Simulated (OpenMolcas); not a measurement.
# Ta²⁺ among point charges: CASSCF and CASPT2 levels and susceptibility, part 2 of 2

Aim: the splitting of the states of Ta²⁺ in the field of 6 point charges, its lowest levels with spin-orbit coupling and its magnetic susceptibility.

OpenMolcas 26.06; ANO-RCC-VDZP, DKH2, active space 3 electrons in 5 orbitals (5d), orbitals: per spin and parity. Surroundings: 6 point charges of -0.85 e arranged as an octahedron (Oh), 2.07 Å from the ion. The steps go on from the part before.

**6. CASPT2: IPEA 0.25, imaginary shift 0.1 (closed shells correlated: 4f 5s 5p)**

The input, a.inp:

```
>>> COPY JOB001 $Project.JobIph
&CASPT2
Multistate=10 1 2 3 4 5 6 7 8 9 10
NoMult
Frozen=14 9
IPEA=0.25
Imaginary=0.1
MaxIter=60
WThr=0.0 0.3 0.05
PrWF=0.5
NoMix
>>> COPY JOB002 $Project.JobIph
&CASPT2
Multistate=40 1 2 3 4 5 6 7 8 9 10 11 12 13 14 15 16 17 18 19 20 21 22
23 24 25 26 27 28 29 30 31 32 33 34 35 36 37 38 39 40
NoMult
Frozen=14 9
IPEA=0.25
Imaginary=0.1
MaxIter=60
WThr=0.0 0.3 0.05
PrWF=0.5
NoMix
```

The log of the run:

```text
Orbital specifications:
      -----------------------

      Symmetry species                           1   2
                                                ag  au
      Frozen orbitals                           14   9
      Inactive orbitals                          1  10
      Active orbitals                            5   0
      Secondary orbitals                        16  13
      Deleted orbitals                           0   0
      Number of basis functions                 36  32
Type of calculation                        SS-CASPT2
      Fock operator                              state-specific
      IPEA shift                                 0.25
      Real shift                                 0.00
      Imaginary shift                            0.10
      The input orbitals will be transformed to quasi-canonical
Reference energy:      -15591.8402006541
      E2 (Non-variational):      -0.8695991808
      Shift correction:          -0.0001555064
      E2 (Variational):          -0.8697546873
      Total energy:          -15592.7099553414
      Residual norm:              0.0000005477
      Reference weight:           0.91024
      Contributions to the CASPT2 correlation energy
      Active & Virtual Only:         -0.0081930882
      One Inactive Excited:          -0.1006531161
      Two Inactive Excited:          -0.7607529765
Reference energy:      -15591.7895738609
      E2 (Non-variational):      -0.8716841592
      Shift correction:          -0.0001659631
      E2 (Variational):          -0.8718501223
      Total energy:          -15592.6614239832
      Residual norm:              0.0000003702
      Reference weight:           0.90942
      Contributions to the CASPT2 correlation energy
      Active & Virtual Only:         -0.0085086645
      One Inactive Excited:          -0.1034058581
      Two Inactive Excited:          -0.7597696366
::    CASPT2 Root  1     Total energy: -15592.70995534
::    CASPT2 Root  2     Total energy: -15592.66142398
::    CASPT2 Root  3     Total energy: -15592.66088639
::    CASPT2 Root  4     Total energy: -15592.66101806
::    CASPT2 Root  5     Total energy: -15592.63698631
::    CASPT2 Root  6     Total energy: -15592.63698919
::    CASPT2 Root  7     Total energy: -15592.63698604
::    CASPT2 Root  8     Total energy: -15592.59667725
::    CASPT2 Root  9     Total energy: -15592.59595660
::    CASPT2 Root 10     Total energy: -15592.59594288
Orbital specifications:
      -----------------------

      Symmetry species                           1   2
                                                ag  au
      Frozen orbitals                           14   9
      Inactive orbitals                          1  10
      Active orbitals                            5   0
      Secondary orbitals                        16  13
      Deleted orbitals                           0   0
      Number of basis functions                 36  32
Type of calculation                        SS-CASPT2
      Fock operator                              state-specific
      IPEA shift                                 0.25
      Real shift                                 0.00
      Imaginary shift                            0.10
      The input orbitals will be transformed to quasi-canonical
Reference energy:      -15591.7874856300
      E2 (Non-variational):      -0.8746902979
      Shift correction:          -0.0004843575
      E2 (Variational):          -0.8751746554
      Total energy:          -15592.6626602854
      Residual norm:              0.0000002128
      Reference weight:           0.90317
      Contributions to the CASPT2 correlation energy
      Active & Virtual Only:         -0.0135566037
      One Inactive Excited:          -0.0987501727
      Two Inactive Excited:          -0.7623835215
Reference energy:      -15591.7874856300
      E2 (Non-variational):      -0.8745779487
      Shift correction:          -0.0005365886
      E2 (Variational):          -0.8751145373
      Total energy:          -15592.6626001673
      Residual norm:              0.0000002241
      Reference weight:           0.90277
      Contributions to the CASPT2 correlation energy
      Active & Virtual Only:         -0.0136376289
      One Inactive Excited:          -0.0985559383
      Two Inactive Excited:          -0.7623843815
::    CASPT2 Root  1     Total energy: -15592.66266029
::    CASPT2 Root  2     Total energy: -15592.66260017
::    CASPT2 Root  3     Total energy: -15592.66071049
::    CASPT2 Root  4     Total energy: -15592.66076213
::    CASPT2 Root  5     Total energy: -15592.66078585
::    CASPT2 Root  6     Total energy: -15592.64285229
::    CASPT2 Root  7     Total energy: -15592.64271345
::    CASPT2 Root  8     Total energy: -15592.64271700
::    CASPT2 Root  9     Total energy: -15592.62189598
::    CASPT2 Root 10     Total energy: -15592.60986289
::    CASPT2 Root 11     Total energy: -15592.60986004
::    CASPT2 Root 12     Total energy: -15592.60972624
::    CASPT2 Root 13     Total energy: -15592.61084253
::    CASPT2 Root 14     Total energy: -15592.61082879
::    CASPT2 Root 15     Total energy: -15592.61046831
::    CASPT2 Root 16     Total energy: -15592.60576600
::    CASPT2 Root 17     Total energy: -15592.60646113
::    CASPT2 Root 18     Total energy: -15592.59406196
::    CASPT2 Root 19     Total energy: -15592.59413385
::    CASPT2 Root 20     Total energy: -15592.59407777
::    CASPT2 Root 21     Total energy: -15592.57830310
::    CASPT2 Root 22     Total energy: -15592.57831485
::    CASPT2 Root 23     Total energy: -15592.57773712
::    CASPT2 Root 24     Total energy: -15592.57305585
::    CASPT2 Root 25     Total energy: -15592.55677966
::    CASPT2 Root 26     Total energy: -15592.55676822
::    CASPT2 Root 27     Total energy: -15592.55673229
::    CASPT2 Root 28     Total energy: -15592.55325797
::    CASPT2 Root 29     Total energy: -15592.55306570
::    CASPT2 Root 30     Total energy: -15592.55306588
```

This run: 8 s of run time, 1 thread, shared host.

SS-CASPT2: lowest energy less the reference's lowest, -0.8698 hartree; reference weights 0.894 to 0.910.

Spin-free states, with their symmetry labels:

```csv
state,degeneracy,E (cm-1),free-ion L (%)
4A2,1,0,F (100)
2E,2,10387,G (63)
4T2,3,10720,F (100)
2T1,3,10799,G (42)
2T2,3,14747,D (46)
4T1,3,16015,F (64)
2A1,1,19327,G (100)
2T1,3,21781,H (53)
2T2,3,21978,G (59)
2E,2,22791,D (50)
4T1,3,24968,P (64)
2T1,3,25429,H (39)
2T2,3,28935,F (52)
2A2,1,30046,F (100)
2T1,3,33622,H (69)
2T2,3,34419,F (30)
2E,2,36033,D (58)
2T1,3,37686,F (73)
2E,2,49337,D (74)
2T2,3,49892,D (84)
```

With spin-orbit coupling:

| E (cm-1) | Degeneracy | Label | 2S+1 | g |
| --- | --- | --- | --- | --- |
| 0 | 4 | Γ8 | 4 |  |
| 8310 | 4 | Γ8 | 2 |  |
| 10020 | 4 | Γ8 | 2 |  |
| 10450 | 2 | Γ6 | 2 | 1.13 1.13 1.13 |
| 10560 | 2 | Γ7 | 4 | 1.61 1.61 1.61 |
| 11280 | 4 | Γ8 | 4 |  |
| 12910 | 4 | Γ8 | 4 |  |
| 13150 | 2 | Γ6 | 4 | 1.46 1.46 1.46 |
| 14520 | 2 | Γ7 | 4 | 0.24 0.24 0.24 |
| 15720 | 4 | Γ8 | 2 |  |
| 16880 | 2 | Γ6 | 4 | 3.38 3.38 3.38 |
| 18080 | 4 | Γ8 | 4 |  |
| 18620 | 2 | Γ7 | 2 | 1.61 1.61 1.61 |
| 18720 | 4 | Γ8 | 4 |  |
| 20780 | 2 | Γ6 | 2 | 2.11 2.11 2.11 |
| 21660 | 4 | Γ8 | 2 |  |
| 22330 | 2 | Γ6 | 2 | 0.45 0.45 0.45 |
| 22640 | 2 | Γ7 | 2 | 0.13 0.13 0.13 |
| 22730 | 4 | Γ8 | 2 |  |
| 24440 | 4 | Γ8 | 2 |  |
| 25270 | 2 | Γ6 | 2 | 2.26 2.26 2.26 |
| 25860 | 4 | Γ8 | 2 |  |
| 26280 | 2 | Γ7 | 4 | 2.07 2.07 2.07 |
| 27180 | 4 | Γ8 | 4 |  |

Powder χT (cm³ K/mol): 0.92 at 2 K, 0.92 at 5 K, 0.93 at 10 K, 0.93 at 20 K, 0.93 at 50 K, 0.94 at 100 K, 0.95 at 150 K, 0.96 at 200 K, 0.97 at 250 K, 0.98 at 300 K.

**7. The methods side by side**

A. CASSCF
B. SS-CASPT2, IPEA 0.25, imaginary shift 0.1 (closed shells correlated: 4f 5s 5p)

```csv
method,ground state,first state of that spin (cm-1),first gap with spin-orbit (cm-1),χT at 300 K
A,4A2,4T2 11110,9092.1,1.02
B,4A2,4T2 10720,8306.9,0.98
```

**8. Outcome**

This closing draws on all 2 parts.

```
                                            quantity                                                                           value
                                              method  SS-CASPT2, IPEA 0.25, imaginary shift 0.1 (closed shells correlated: 4f 5s 5p)
                              spin-free ground state                                                 4A2, 1-fold in its orbital part
first state of the same spin within the active space                                                               4T2 at 10700 cm⁻¹
                                        lowest level                                                                       4-fold Γ8
                                          next level                                                                     8306.9 cm⁻¹
                                         χT at 300 K                                                                  0.98 cm³ K/mol
                           effective moment at 300 K                                                                         2.80 μB
```

Cost by method:

```csv
method,time of its own steps,time with the reference
A. CASSCF,12 s,12 s
"B. SS-CASPT2, IPEA 0.25, imaginary shift 0.1, +4f 5s 5p",8 s,20 s
```

Times are of one thread on a shared host.

In words: The spin-free ground state (4A2) comes to 100 % from free-ion F terms and keeps the highest spin of the shell. χT at 300 K is 0.98, against 1.88 cm³ K/mol for the spin alone, so spin-orbit coupling lowers it. CASPT2 does not keep the components of a term degenerate, and the means are used. The field of point charges can differ much from that of real complexes. Point charges carry no covalency, so the field is a model and not that of real ligands.

Cost: of two timed runs behind this, the shorter took 8 s of wall time and the longer 12 s, on one thread (processor not recorded). Launch command: `OMP_NUM_THREADS=1 MOLCAS_MEM=1689 MOLCAS_PROJECT=a pymolcas a.inp > a.log`.
